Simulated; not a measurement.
# Be: a listed cell, distorted in several ways, part 2 of 2

A set of self-consistent runs on Be under moves of single atoms, random distortions, further strains and shifts, distortions that keep the symmetry, other functionals, to map its energy surface near the listed cell.

DFT PBEsol, scalar-relativistic, plane waves, PAW. The steps go on from the part before.

### 6 A single atom displaced

The COD cell was measured well above room temperature, so it is larger than a cold one.

What differs from the listed cell: atom 1 (Be) moved by 0.15 Å.

Input file input.yaml:

```yaml
crystal:
  lattice:
    - [2.2995019849, 0.0, 0.0]
    - [-1.1497509925, 1.991427135, 0.0]
    - [0.0, 0.0, 3.6009]
  atoms:
    - { symbol: Be, position: [0.3333333333, 0.6666666667, 0.2916562526] }
    - { symbol: Be, position: [0.6666666667, 0.3333333333, 0.75] }
basis:
  ecutwfc: 420
kpoints:
  mp_grid: { grid: [18, 18, 10] }
hamiltonian:
  xc: pbesol
scf:
  occupations: { method: gaussian, width: 0.1 }
output:
  forces: true
  stress: true
  eigenvalues: true
  populations: true
```

Started as:

```bash
$ dft run input.yaml --threads 1 --pin off --max-ram 1331MiB --backend cpu --events-out ev --progress --plain --runs-dir out
```

What it wrote, cut to the lines that bear on the results:

```text
Warning: RAYON_NUM_THREADS=1 ignored (pool sized by the plan → 1); use --threads N
[...]
Pseudopotentials: kind: paw
Pseudopotential: Be, paw, valence charge 2, recommended cutoff 420 eV (normal), Be.paw
Functional definition: PBEsol
[...]
Crystal: 2 atoms, lattice volume = 16.490 Å³
Basis set: ecut = 420 eV, 313 PW (Γ), exchange–correlation on 32×32×50 points (8 copies of the dense FFT grid, shifted against one another)
Bands: 6, of which v1, the nominal top of the filled ones, is band 2 counted from 1 (1 counted from 0)
Symmetry: 12 space group operations
Space group: P-3m1 (ITA 164), of the structure as read, at distance tolerance 2.5e-5 Å
k-points: 330 of 3240
[...]
SCF iter   1: F=—  HF=-180.598980 eV  |F-HF|=—  |Δ(HF+E_count)|=         —  Δρ=1.33e-3  dr2=2.42e-4  ethr=1.77e-3  ⟨swp⟩=5.5  Hψ=17461  notcnv=0
[...]
SCF iter   6: F=-180.598930 eV  HF=-180.598930 eV  |F-HF|=3.04e-12  |Δ(HF+E_count)|=  2.04e-10  Δρ=3.72e-7  dr2=1.56e-11  ethr=2.02e-11  ⟨swp⟩=1.4  Hψ=5230  notcnv=0
[...]
SCF converged after 6 iterations
Free energy (F): -180.598930 eV
[...]
E sigma→0 (E₀):  -180.598218 eV
Entropy (-TS):   -0.001426 eV (-0.713 meV/atom)
Fermi energy:    7.788179 eV
[...]
--- Forces (eV/Å), atoms counted from 1 ---
  atom   1  Be     0.00000000     0.00000000    -1.10802605
  atom   2  Be    -0.00000000    -0.00000000     1.10802605
[...]
--- Stress (GPa, compression-positive) ---
       -5.571162       0.000000       0.000000
        0.000000      -5.571162      -0.000000
        0.000000      -0.000000      -0.727405
  P = ⅓ Tr σ = -3.9566 GPa (-39.566 kbar)
--- Band table (eV; the first three rows and the last of 330) ---
  k-point 0: bands = ["-3.4038", "3.5289", "8.6787", "22.9791", "22.9791", "25.8638"]
[...]
--- Löwdin populations: 2 sites ---
  site symbol       q [e]
     0     Be      1.2611
     1     Be      1.2611
  spilling = 0.369433 (of n_electrons = 4.000000)
```

Run time: 5.8 s. Hardware: 1 thread of an x86-64 CPU, shared host; peak memory 0.34 GiB.

Site by site:

```csv
atom,Löwdin electrons
Be1,1.26
Be2,1.26
```

The Löwdin counts miss 1.48 of the 4 electrons, which the atomic orbitals do not span, so they are no charges.

Sizes of the forces (eV/Å): Be1 1.11, Be2 1.11.

### 7 A distortion that keeps the symmetry

The change: strain xx, yy, zz, yz, xz, xy = +1.0, +1.0, -0.5, +0.0, +0.0, +0.0 %.

Input file input.yaml:

```yaml
crystal:
  lattice:
    - [2.3213932438, 0.0, 0.0]
    - [-1.1606966219, 2.0103855213, 0.0]
    - [0.0, 0.0, 3.581167068]
  atoms:
    - { symbol: Be, position: [0.3333333333, 0.6666666667, 0.25] }
    - { symbol: Be, position: [0.6666666667, 0.3333333333, 0.75] }
basis:
  ecutwfc: 420
kpoints:
  mp_grid: { grid: [21, 21, 12] }
hamiltonian:
  xc: pbesol
scf:
  occupations: { method: gaussian, width: 0.1 }
output:
  forces: true
  stress: true
  eigenvalues: true
  populations: true
```

Started as:

```bash
$ dft run input.yaml --threads 1 --pin off --max-ram 1331MiB --backend cpu --events-out ev --progress --plain --runs-dir out
```

What it wrote, cut to the lines that bear on the results:

```text
Warning: RAYON_NUM_THREADS=1 ignored (pool sized by the plan → 1); use --threads N
[...]
[... 3 set-up lines as earlier in the session ...]
[...]
Crystal: 2 atoms, lattice volume = 16.713 Å³
Basis set: ecut = 420 eV, 311 PW (Γ), exchange–correlation on 32×32×48 points (8 copies of the dense FFT grid, shifted against one another)
Bands: 6, of which v1, the nominal top of the filled ones, is band 2 counted from 1 (1 counted from 0)
[... 2 set-up lines as earlier in the session ...]
k-points: 336 of 5292
[...]
SCF iter   1: F=—  HF=-180.668795 eV  |F-HF|=—  |Δ(HF+E_count)|=         —  Δρ=1.07e-3  dr2=1.37e-4  ethr=1.77e-3  ⟨swp⟩=5.4  Hψ=17664  notcnv=0
[...]
SCF iter   6: F=-180.668789 eV  HF=-180.668789 eV  |F-HF|=0.00e0  |Δ(HF+E_count)|=  1.36e-12  Δρ=2.49e-8  dr2=6.74e-14  ethr=1.00e-12  ⟨swp⟩=1.0  Hψ=5060  notcnv=0
[...]
SCF converged after 6 iterations
Free energy (F): -180.668789 eV
[...]
E sigma→0 (E₀):  -180.667990 eV
Entropy (-TS):   -0.001598 eV (-0.799 meV/atom)
Fermi energy:    7.560397 eV
[...]
--- Forces (eV/Å), atoms counted from 1 ---
  atom   1  Be    -0.00000000     0.00000000     0.00000000
  atom   2  Be    -0.00000000    -0.00000000     0.00000000
[...]
--- Stress (GPa, compression-positive) ---
       -8.814798       0.000000       0.000000
        0.000000      -8.814798       0.000000
        0.000000       0.000000      -3.102019
  P = ⅓ Tr σ = -6.9105 GPa (-69.105 kbar)
--- Band table (eV; the first three rows and the last of 336) ---
  k-point 0: bands = ["-3.4296", "3.5319", "8.8888", "22.5127", "22.5127", "25.3611"]
[...]
--- Löwdin populations: 2 sites ---
  site symbol       q [e]
     0     Be      1.2628
     1     Be      1.2628
  spilling = 0.368589 (of n_electrons = 4.000000)
```

It took 5.8 s on 1 thread of an x86-64 CPU, shared host; peak memory 0.33 GiB.

Per atom:

```csv
atom,Löwdin electrons
Be1,1.26
Be2,1.26
```

The Löwdin counts miss 1.47 of the 4 electrons, which the atomic orbitals do not span, so they are no charges.

### 8 A change within a subgroup

What differs from the listed cell: strain xx, yy, zz, yz, xz, xy = +0.2, +1.7, +2.3, +2.0, +1.2, +1.3 %; atoms moved by 0.03 Å root mean square, at most 0.03 Å.

Input file input.yaml:

```yaml
crystal:
  lattice:
    - [2.3031811881, 0.0305833764, 0.0265592479]
    - [-1.1251046132, 2.009910051, 0.0265489187]
    - [0.041590395, 0.072018, 3.684872988]
  atoms:
    - { symbol: Be, position: [0.3408656199, 0.6591343801, 0.25] }
    - { symbol: Be, position: [0.6591343801, 0.3408656199, 0.75] }
basis:
  ecutwfc: 420
kpoints:
  mp_grid: { grid: [18, 18, 10] }
hamiltonian:
  xc: pbesol
scf:
  occupations: { method: gaussian, width: 0.1 }
output:
  forces: true
  stress: true
  eigenvalues: true
  populations: true
```

Started as:

```bash
$ dft run input.yaml --threads 1 --pin off --max-ram 1331MiB --backend cpu --events-out ev --progress --plain --runs-dir out
```

What it wrote, cut to the lines that bear on the results:

```text
Warning: 2 symmetry operations that the atoms keep within the bar at which the run's group was sought (crystal.symmetry.tolerance 1.0e-5, or twice it) were not taken beside the 2 unitary ones that the detection took (of a slab, those that keep its plane). If the more symmetric cell is [...]
Warning: RAYON_NUM_THREADS=1 ignored (pool sized by the plan → 1); use --threads N
[...]
[... 3 set-up lines as earlier in the session ...]
[...]
Crystal: 2 atoms, lattice volume = 17.176 Å³
Basis set: ecut = 420 eV, 325 PW (Γ), exchange–correlation on 32×32×50 points (8 copies of the dense FFT grid, shifted against one another)
Bands: 6, of which v1, the nominal top of the filled ones, is band 2 counted from 1 (1 counted from 0)
[... 1 set-up line as earlier in the session ...]
k-points: 1624 of 3240
[...]
SCF iter   1: F=—  HF=-180.618957 eV  |F-HF|=—  |Δ(HF+E_count)|=         —  Δρ=1.07e-3  dr2=1.33e-4  ethr=1.77e-3  ⟨swp⟩=5.4  Hψ=85717  notcnv=0
[...]
SCF iter   6: F=-180.618899 eV  HF=-180.618899 eV  |F-HF|=1.42e-12  |Δ(HF+E_count)|=  1.86e-10  Δρ=1.98e-7  dr2=4.62e-12  ethr=1.29e-11  ⟨swp⟩=1.0  Hψ=26233  notcnv=0
[...]
SCF converged after 6 iterations
Free energy (F): -180.618899 eV
[...]
E sigma→0 (E₀):  -180.618511 eV
Entropy (-TS):   -0.000775 eV (-0.388 meV/atom)
Fermi energy:    7.523246 eV
[...]
--- Forces (eV/Å), atoms counted from 1 ---
  atom   1  Be    -0.20748533     0.11979993     0.00000324
  atom   2  Be     0.20748533    -0.11979993    -0.00000324
[...]
--- Stress (GPa, compression-positive) ---
       -6.729256      -3.690995      -2.925352
       -3.690995     -10.991984      -5.065368
       -2.925352      -5.065368     -10.902286
  P = ⅓ Tr σ = -9.5412 GPa (-95.412 kbar)
--- Band table (eV; the first three rows and the last of 1624) ---
  k-point 0: bands = ["-3.5231", "3.1256", "8.0952", "22.3693", "22.6600", "24.4947"]
[...]
--- Löwdin populations: 2 sites ---
  site symbol       q [e]
     0     Be      1.2572
     1     Be      1.2572
  spilling = 0.371386 (of n_electrons = 4.000000)
```

It took 28 s on 1 thread of an x86-64 CPU, shared host; peak memory 0.51 GiB.

Site by site:

```csv
atom,Löwdin electrons
Be1,1.26
Be2,1.26
```

The Löwdin counts miss 1.49 of the 4 electrons, which the atomic orbitals do not span, so they are no charges.

Sizes of the forces (eV/Å): Be1 0.24, Be2 0.24.

### 9 A distortion that keeps the symmetry

The change: strain xx, yy, zz, yz, xz, xy = +5.6, +5.6, -3.4, +0.0, +0.0, +0.0 %.

Input file input.yaml:

```yaml
crystal:
  lattice:
    - [2.4290559267, 0.0, 0.0]
    - [-1.2145279634, 2.1036241398, 0.0]
    - [0.0, 0.0, 3.479693706]
  atoms:
    - { symbol: Be, position: [0.3333333333, 0.6666666667, 0.25] }
    - { symbol: Be, position: [0.6666666667, 0.3333333333, 0.75] }
basis:
  ecutwfc: 420
kpoints:
  mp_grid: { grid: [21, 21, 12] }
hamiltonian:
  xc: pbesol
scf:
  occupations: { method: gaussian, width: 0.1 }
output:
  forces: true
  stress: true
  eigenvalues: true
```

Started as:

```bash
$ dft run input.yaml --threads 1 --pin off --max-ram 1331MiB --backend cpu --events-out ev --progress --plain --runs-dir out
```

What it wrote, cut to the lines that bear on the results:

```text
Warning: RAYON_NUM_THREADS=1 ignored (pool sized by the plan → 1); use --threads N
[...]
[... 3 set-up lines as earlier in the session ...]
[...]
Crystal: 2 atoms, lattice volume = 17.781 Å³
Basis set: ecut = 420 eV, 329 PW (Γ), exchange–correlation on 36×36×48 points (8 copies of the dense FFT grid, shifted against one another)
Bands: 6, of which v1, the nominal top of the filled ones, is band 2 counted from 1 (1 counted from 0)
[... 2 set-up lines as earlier in the session ...]
k-points: 336 of 5292
[...]
SCF iter   1: F=—  HF=-180.534840 eV  |F-HF|=—  |Δ(HF+E_count)|=         —  Δρ=8.10e-4  dr2=6.19e-5  ethr=1.77e-3  ⟨swp⟩=5.3  Hψ=17780  notcnv=0
[...]
SCF iter   6: F=-180.534873 eV  HF=-180.534873 eV  |F-HF|=2.84e-14  |Δ(HF+E_count)|=    0.00e0  Δρ=8.35e-9  dr2=8.61e-15  ethr=1.00e-12  ⟨swp⟩=1.0  Hψ=5094  notcnv=0
[...]
SCF converged after 6 iterations
Free energy (F): -180.534873 eV
[...]
E sigma→0 (E₀):  -180.534458 eV
Entropy (-TS):   -0.000830 eV (-0.415 meV/atom)
Fermi energy:    6.841598 eV
[...]
--- Forces (eV/Å), atoms counted from 1 ---
  atom   1  Be    -0.00000000     0.00000000     0.00000000
  atom   2  Be     0.00000000    -0.00000000     0.00000000
[...]
--- Stress (GPa, compression-positive) ---
      -18.039651       0.000000      -0.000000
        0.000000     -18.039651       0.000000
       -0.000000       0.000000       3.090517
  P = ⅓ Tr σ = -10.9963 GPa (-109.963 kbar)
--- Band table (eV; the first three rows and the last of 336) ---
  k-point 0: bands = ["-3.6327", "3.9048", "9.4094", "19.9134", "19.9134", "23.0123"]
[...]
```

Wall time 4.5 s (1 thread of an x86-64 CPU, shared host); peak memory 0.34 GiB.

### 10 Summary of results

The summary covers parts 1 to 2.

| step | case | energy (meV/atom) | pressure (GPa) | largest force (eV/Å) | gap on the mesh (eV) |
| --- | --- | --- | --- | --- | --- |
| 2 | functional and cell changed: r2SCAN | n/a | -8.8 | 0.00 | 0.00 |
| 3 | a distortion that keeps the symmetry | +0.0 | 3.8 | 0.00 | 0.00 |
| 4 | a distortion of lower symmetry | +185.5* | -7.2 | 0.46 | 0.00 |
| 5 | a random distortion, cell strained | +21.7* | -9.2 | 0.29 | 0.00 |
| 6 | a single atom displaced | +43.3* | -4.0 | 1.11 | 0.00 |
| 7 | a distortion that keeps the symmetry | +8.4 | -6.9 | 0.00 | 0.00 |
| 8 | a change within a subgroup | +33.1* | -9.5 | 0.24 | 0.00 |
| 9 | a distortion that keeps the symmetry | +75.1 | -11.0 | 0.00 | 0.00 |

Energies are counted from step 3, with the smearing taken to zero; a star marks another k mesh, which can shift energies by itself, so starred rows don't rank against the others. Other atoms or functionals have another zero of energy (n/a). A gap of 0.00 means none on the mesh at this level.

**Reading.** Among the distorted cells of the listed formula and level the largest force, 1.11 eV/Å, comes in step 6, shared by 2 atoms. The distorted cells of the listed formula and level show no gap on the mesh.
